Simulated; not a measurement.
# Ta2Si(110) (I4/mcm bulk, slab 12 Å thick): simulated STM

Aim: relax Ta2Si(110) (I4/mcm bulk, slab 12 Å thick), then simulate its STM images at several biases.

Program: an electronic-structure code. Level of theory: DFT PBE, scalar-relativistic, plane waves, PAW. These are calculated values, not measurements.

## 1. Starting point

The structure is orthorhombic, space group Cmm2 (No. 35). The conventional cell has a = 5.047 Å, b = 8.734 Å, c = 31.672 Å, α = 90.00°, β = 90.00°, γ = 90.00°. Ta (site symmetry mm2) has 4 Si at 2.63 Å and 2 Ta at 2.94 Å as nearest neighbours. Around Si (site symmetry 2) lie 2 Si at 2.52 Å and 6 Ta at 2.63 Å. Ta (site symmetry mm2) is surrounded by 4 Si at 2.63 Å and 3 Ta at 2.86 to 2.94 Å. Ta (site symmetry m) has 4 Si at 2.63 Å and 3 Ta at 2.86 to 2.94 Å as nearest neighbours. Si (site symmetry 2) is surrounded by 2 Si at 2.52 Å and 8 Ta at 2.63 Å. Only part of the 12 independent sites is listed.

Structure file:

```
Ta Si
1.0
     5.04354    0.00000    0.00000
    -2.51803    4.36999    0.00000
     0.00000    0.00000   31.67153
Ta Si
12 6
Direct
  0.25000 0.75000 0.31574
  0.75000 0.25000 0.36339
  0.08641 0.91359 0.40851
  0.41359 0.58641 0.40851
  0.75000 0.25000 0.45362
  0.25000 0.75000 0.50127
  0.58641 0.41359 0.54638
  0.91359 0.08641 0.54638
  0.25000 0.75000 0.59149
  0.75000 0.25000 0.63915
  0.08641 0.91359 0.68426
  0.41359 0.58641 0.68426
  0.25000 0.25000 0.33957
  0.75000 0.75000 0.33957
  0.75000 0.75000 0.47744
  0.25000 0.25000 0.47744
  0.25000 0.25000 0.61532
  0.75000 0.75000 0.61532
```

Slab cut from the bulk at the bulk's listed lattice constants, lower half held.

## 2. Relaxing the atoms

Contents of input.yaml:

```yaml
crystal:
  lattice:
    - [5.0435429, 0.0, 0.0]
    - [-2.51803053, 4.36999397, 0.0]
    - [0.0, 0.0, 31.6715253448]
  atoms:
    - { symbol: Ta, position: [0.25, 0.75, 0.3157410289] }
    - { symbol: Si, position: [0.25, 0.25, 0.3395679431] }
    - { symbol: Si, position: [0.75, 0.75, 0.3395679431] }
    - { symbol: Ta, position: [0.75, 0.25, 0.3633948574] }
    - { symbol: Ta, position: [0.08640679, 0.91359321, 0.4085061544] }
    - { symbol: Ta, position: [0.41359321, 0.58640679, 0.4085061544] }
    - { symbol: Ta, position: [0.75, 0.25, 0.453617442] }
    - { symbol: Si, position: [0.75, 0.75, 0.4774443562] }
    - { symbol: Si, position: [0.25, 0.25, 0.4774443562] }
    - { symbol: Ta, position: [0.25, 0.75, 0.5012712704] }
    - { symbol: Ta, position: [0.58640679, 0.41359321, 0.546382558] }
    - { symbol: Ta, position: [0.91359321, 0.08640679, 0.546382558] }
    - { symbol: Ta, position: [0.25, 0.75, 0.5914938456] }
    - { symbol: Si, position: [0.25, 0.25, 0.6153207692] }
    - { symbol: Si, position: [0.75, 0.75, 0.6153207692] }
    - { symbol: Ta, position: [0.75, 0.25, 0.6391476835] }
    - { symbol: Ta, position: [0.08640679, 0.91359321, 0.6842589711] }
    - { symbol: Ta, position: [0.41359321, 0.58640679, 0.6842589711] }
basis:
  ecutwfc: 420.0
  fft_grid_basis: typed
kpoints:
  mp_grid: { grid: [6, 6, 1] }
hamiltonian:
  xc: pbe
scf:
  occupations: { method: gaussian, width: 0.1 }
output:
  forces: true
  eigenvalues: true
efield:
  axis: 3
  dipole_correction: true
  ramp_width: 0.04
relax:
  adjacent_minimum: "off"
  f_tol: 0.04
  max_steps: 40
  constraints: [{ sites: [0, 1, 2, 3, 4, 5, 6, 7, 8] }]
```

The run is started by

```console
$ dft run input.yaml --threads 2 --pin off --max-ram 4423MiB --backend cpu --events-out ev --progress --plain --runs-dir out
```

The log of the run:

```text
Warning: RAYON_NUM_THREADS=2 ignored (pool sized by the plan → 2); use --threads N
Engine: dft, x86_64-unknown-linux-gnu
Pseudopotentials: kind: paw
Pseudopotential: Ta, paw, valence charge 13, recommended cutoff 420 eV (normal), Ta.paw
Pseudopotential: Si, paw, valence charge 4, recommended cutoff 420 eV (normal), Si.paw
Functional definition: PBE
  parameter kappa = 0.804
  parameter beta = 0.06672455060314922
  exchange = pbe_x(kappa = kappa, mu = beta*pi^2/3)
  correlation = pbe_c(beta = beta)
Crystal: 18 atoms, lattice volume = 698.048 Å³
Basis set: ecut = 420 eV, 13815 PW (Γ), exchange–correlation on 72×72×432 points (8 copies of the dense FFT grid, shifted against one another)
Bands: 108, of which v1, the nominal top of the filled ones, is band 90 counted from 1 (89 counted from 0)
Symmetry: 4 space group operations
Space group: Cmm2 (ITA 35), of the structure as read, at distance tolerance 8.9e-5 Å
k-points: 13 of 36
Non-local potential: Ta, projectors of the file, l = 0: 3, l = 1: 2, l = 2: 2, l = 3: 1
Non-local potential: Si, projectors of the file, l = 0: 2, l = 1: 2, l = 2: 2
PAW form: soft (Blöchl's): semilocal exchange-correlation on the pseudo side does not see the compensation charge
PAW one-centre angular grid: Ta, 590 points (default); XC on 64 Gauss nodes
PAW one-centre angular grid: Si, 110 points (default); XC on 64 Gauss nodes
Initial density: superposition of atomic densities (neutral atoms: chi_scale 0, normalization atom), corrected by the library's trained network
Initial wavefunctions: pseudopotential atomic-orbital guess
Functional: x = pbe(κ = 0.804, μ = 0.2195149727645171), c = pbe(β = 0.06672455060314922)
SCF iter   1: F=—  HF=-123003.344534 eV  |F-HF|=—  |Δ(HF+E_count)|=         —  Δρ=4.19e-3  dr2=4.92e0  ethr=1.77e-3  p=-0.073 e·Å  D=-1.90e-2 V/Å  ΔV_dip=0.60 eV  dr2_dipole=3.31e0  V_vac-E_F(+/−)=4.36/3.75 eV  ⟨swp⟩=9.5  Hψ=7376  notcnv=0
efield: sawtooth ramp at fractional position 0.9800 (placed from the atoms, in the widest stretch of the axis that holds none; the zero of the levels goes with the place), width 0.0400; the density the first Hamiltonian is built on has a dipole p = -0.073 e·Å; the dipole correction subtracts the counter field D = -1.90e-2 V/Å, which shifts the + side's vacuum level by +0.60 eV against the − side's; the planar-averaged density in the ramp window peaks in size at 6.0e-6 e/Å³
preconditioner: auto → LDOS  [metal: Δε(μ)=0.009 eV  Ē_g=4.870 eV  σ=0.100 eV  W_gap=0.05  n_scr=122 (ndim 8)  ℏωp=12.9 eV  f_vac=0.517  D(μ)=15.84/eV (n_scr^D=110)  β→1.0]
SCF iter   2: F=—  HF=-123003.292611 eV  |F-HF|=—  |Δ(HF+E_count)|=   5.19e-2  Δρ=1.55e-3  dr2=1.72e-1  ethr=1.77e-3  p=-0.171 e·Å  D=-4.44e-2 V/Å  ΔV_dip=1.41 eV  dr2_dipole=9.84e-2  V_vac-E_F(+/−)=4.45/3.05 eV  ⟨swp⟩=2.0  Hψ=1661  notcnv=0  defer=1
SCF iter   3: F=—  HF=-123003.292915 eV  |F-HF|=—  |Δ(HF+E_count)|=   3.04e-4  Δρ=4.21e-4  dr2=5.02e-3  ethr=9.56e-5  p=-0.165 e·Å  D=-4.29e-2 V/Å  ΔV_dip=1.36 eV  dr2_dipole=2.81e-3  V_vac-E_F(+/−)=4.44/3.09 eV  ⟨swp⟩=2.0  Hψ=1517  notcnv=0  defer=33
SCF iter   4: F=—  HF=-123003.292842 eV  |F-HF|=—  |Δ(HF+E_count)|=   7.32e-5  Δρ=1.58e-4  dr2=4.41e-4  ethr=2.79e-6  p=-0.173 e·Å  D=-4.48e-2 V/Å  ΔV_dip=1.42 eV  dr2_dipole=2.66e-5  V_vac-E_F(+/−)=4.45/3.03 eV  ⟨swp⟩=2.8  Hψ=1984  notcnv=0  defer=24
SCF iter   5: F=—  HF=-123003.292957 eV  |F-HF|=—  |Δ(HF+E_count)|=   1.15e-4  Δρ=6.87e-5  dr2=1.62e-4  ethr=2.45e-7  p=-0.176 e·Å  D=-4.55e-2 V/Å  ΔV_dip=1.44 eV  dr2_dipole=3.57e-5  V_vac-E_F(+/−)=4.45/3.01 eV  ⟨swp⟩=2.4  Hψ=1909  notcnv=0  defer=20
SCF iter   6: F=-123003.292967 eV  HF=-123003.292966 eV  |F-HF|=4.95e-7  |Δ(HF+E_count)|=   9.12e-6  Δρ=2.38e-5  dr2=9.69e-6  ethr=2.22e-8  p=-0.176 e·Å  D=-4.57e-2 V/Å  ΔV_dip=1.45 eV  dr2_dipole=5.95e-7  V_vac-E_F(+/−)=4.45/3.00 eV  ⟨swp⟩=17.4  Hψ=8175  notcnv=0
SCF 1 converged in 6 iterations: F = -123003.292967 eV  dr2 = 9.69e-6
relax step   1: F+E_penalty+E_count = -123003.29296687 eV  Δ(F+E_penalty+E_count) = +0.000e0 eV  max|allowed force component| = 1.811e0 eV/Å  Δτ_max = 0.0000 Å  (6 SCF iters, dr2 threshold 4.00e-5 eV, accepted)
[... 13 lines left out ...]
relax step   2: F+E_penalty+E_count = -123003.69028692 eV  Δ(F+E_penalty+E_count) = -3.973e-1 eV  max|allowed force component| = 2.591e-1 eV/Å  Δτ_max = 0.1952 Å  (7 SCF iters, dr2 threshold 1.00e-4 eV, accepted)
[... 9 lines left out ...]
relax step   3: F+E_penalty+E_count = -123003.69993717 eV  Δ(F+E_penalty+E_count) = -9.650e-3 eV  max|allowed force component| = 1.448e-1 eV/Å  Δτ_max = 0.0333 Å  (6 SCF iters, dr2 threshold 4.19e-6 eV, accepted)
[... 9 lines left out ...]
relax step   4: F+E_penalty+E_count = -123003.70131982 eV  Δ(F+E_penalty+E_count) = -1.383e-3 eV  max|allowed force component| = 1.699e-2 eV/Å  Δτ_max = 0.0085 Å  (6 SCF iters, accepted)
SCF converged after 6 iterations
Free energy (F): -123003.701320 eV
Harris-Foulkes:  -123003.701320 eV  (|F-HF|=9.57e-8)
Internal energy: -123003.623755 eV  (E = F + TS)
E sigma→0 (E₀):  -123003.662537 eV
Entropy (-TS):   -0.077565 eV (-4.309 meV/atom)
Fermi energy:    5.125577 eV
Dipole field:    D = -0.046746 V/Å  (p = -0.180330 e·Å, saw-weighted, corrected)
Work function:   Φ+ = 4.4854 eV   Φ− = 3.0049 eV
Levels:          The Fermi level and band energies are counted from a zero that moves with the ramp; work functions are not
--- Per-component energies (eV) ---
  E_band       = -3481.034576
  E_kinetic    = 4642.920238
  E_local      = -249224.707253  (includes V_loc(G=0)·N_el)
  E_nonlocal   = 326.323287
  E_hartree    = 122439.385486
  E_xc         = -2958.057183
  E_vxc        = -2736.125278  (∫ρ·V_xc dr)
  E_paw        = -103835.544086  (= ΣΔE_a)
  E_vpaw       = -1370.200960  (= ΣTr[D̂ρ^β])
  E_aug_tail   = 0.001764  (compensation charges beyond the density's cutoff)
  E_efield     = 0.004215  (sawtooth field / dipole correction)
  E_vefield    = 2.023442  (∫n·V_field dr)
  E_ewald      = 105606.049778
  E_smearing   = -0.077565  (= −TS)
  E_closure    = 0.000000  (closes the sum)
  Σ components = -123003.701320   (vs F -123003.701320, Δ=0.00e0)
--- Forces (eV/Å), atoms counted from 1 ---
  atom   1  Ta     0.00000000     0.00000000     2.03142322
  atom   2  Si    -0.00000000     0.00000000    -1.17411389
  atom   3  Si     0.00000000    -0.00000000    -1.17411389
  atom   4  Ta    -0.00000000     0.00000000     0.18440853
  atom   5  Ta     0.08026046    -0.04638422     0.02624069
  atom   6  Ta    -0.08026046     0.04638422     0.02624069
  atom   7  Ta     0.00000000    -0.00000000    -0.24209276
  atom   8  Si     0.00000000     0.00000000     0.16759141
  atom   9  Si     0.00000000    -0.00000000     0.16759141
  atom  10  Ta     0.00000000    -0.00000000    -0.01000340
  atom  11  Ta     0.01112179    -0.00642752     0.00308549
  atom  12  Ta    -0.01112179     0.00642752     0.00308549
  atom  13  Ta     0.00000000     0.00000000     0.00493055
  atom  14  Si     0.00000000     0.00000000     0.01295587
  atom  15  Si     0.00000000    -0.00000000     0.01295587
  atom  16  Ta     0.00000000    -0.00000000    -0.00622079
  atom  17  Ta     0.00981297    -0.00567113    -0.01698551
  atom  18  Ta    -0.00981297     0.00567113    -0.01698551
  max |Σ_I F_I| component: 6.55e-6 eV/Å
--- Band table (eV; the first three rows and the last of 13) ---
  k-point 0: bands = ["-62.9515", "-62.8475", "-62.7027", "-62.7012", "-62.6705", "-62.6644", "-62.6442", "-62.6411", "-62.6290", "-62.6122", "-62.6098", "-62.5927", "-29.6962", "-29.5357", "-29.4850", "-29.4583", "-29.4273", "-29.4218", "-29.4073", "-29.3895", "-29.3873", "-29.3809", "-29.3690", "-29.3678", "-29.3554", "-29.3524", "-29.3416", "-29.3284", "-29.3247", "-29.3063", "-29.2964", "-29.2857", "-29.2755", "-29.2423", "-29.2144", "-29.2141", "-29.2040", "-29.1253", "-29.0803", "-28.9744", "-28.9290", "-28.8893", "-28.8584", "-28.8400", "-28.8371", "-28.8055", "-28.7936", "-28.7826", "-6.6909", "-6.1643", "-5.6246", "-2.1365", "-1.7770", "-1.7369", "-1.2793", "-0.7886", "-0.7407", "-0.3117", "0.1867", "0.3583", "1.1561", "1.1853", "1.4705", "1.5872", "1.6351", "1.6540", "2.0530", "2.2273", "2.2396", "2.4187", "2.5012", "2.5175", "2.6051", "2.6337", "2.6987", "2.8156", "2.9558", "3.0536", "3.1211", "3.2518", "3.4523", "3.6954", "3.8936", "4.1572", "4.7906", "5.1927", "5.2215", "5.2654", "5.2935", "5.3790", "5.4149", "5.4290", "5.4943", "5.5590", "5.8889", "5.9799", "6.0050", "6.0395", "6.3948", "6.5366", "6.6103", "6.7930", "6.7935", "6.8811", "7.0496", "7.1751", "7.4608", "7.4957"]
[... 3 lines left out ...]
--- Relaxed structure (4 steps of the walk, 4 accepted, 0 SCFs on fresh bases) ---
  F+E_penalty+E_count = -123003.70131982 eV   max|allowed force component| = 1.699e-2 eV/Å
  atoms:
    - { symbol: Ta, position: [0.25, 0.75, 0.3157410289] }
    - { symbol: Si, position: [0.25, 0.24999999999999997, 0.3395679431] }
    - { symbol: Si, position: [0.75, 0.7499999999999999, 0.3395679431] }
    - { symbol: Ta, position: [0.75, 0.24999999999999997, 0.36339485740000005] }
    - { symbol: Ta, position: [0.0864067899999999, 0.9135932099999999, 0.4085061544] }
    - { symbol: Ta, position: [0.41359321, 0.5864067899999998, 0.4085061544] }
    - { symbol: Ta, position: [0.75, 0.24999999999999997, 0.45361744200000004] }
    - { symbol: Si, position: [0.75, 0.7499999999999999, 0.47744435620000003] }
    - { symbol: Si, position: [0.25, 0.24999999999999997, 0.47744435620000003] }
    - { symbol: Ta, position: [0.25, 0.75, 0.5023577047090986] }
    - { symbol: Ta, position: [0.5874100944510761, 0.41258990554892394, 0.5467840023817141] }
    - { symbol: Ta, position: [0.9125899055489242, 0.087410094451076, 0.5467840023817141] }
    - { symbol: Ta, position: [0.25, 0.75, 0.5924276445937623] }
    - { symbol: Si, position: [0.25, 0.24999999999999997, 0.6154695284519034] }
    - { symbol: Si, position: [0.75, 0.7499999999999999, 0.6154695284519034] }
    - { symbol: Ta, position: [0.75, 0.24999999999999997, 0.6465777815305707] }
    - { symbol: Ta, position: [0.08889213612981112, 0.9111078638701886, 0.6807732670755998] }
    - { symbol: Ta, position: [0.41110786387018877, 0.5888921361298112, 0.6807732670755998] }
```

Run time: 2.2 min. Hardware: 2 threads of Intel Xeon 6975P-C (Granite Rapids), shared host; peak memory 1.6 GiB.

Step by step:

```csv
step,energy from step 1 (eV/cell),largest force component (eV/Å)
1,0.0000,1.8109
2,-0.3973,0.2591
3,-0.4070,0.1448
4,-0.4084,0.0170
```

Step 1 is the start.

The cell repeats along c, and a dipole correction in the vacuum removes the field between the copies.

Atoms 1, 2, 3, 4, 5, 6, 7, 8, 9 (counted from 1; the input counts from 0) are held at their places.

Read from this run: work function 4.49 eV (top face), 3.00 eV (bottom face); dipole along +c -0.180 e·Å per cell.

[end of part 1 of 2]
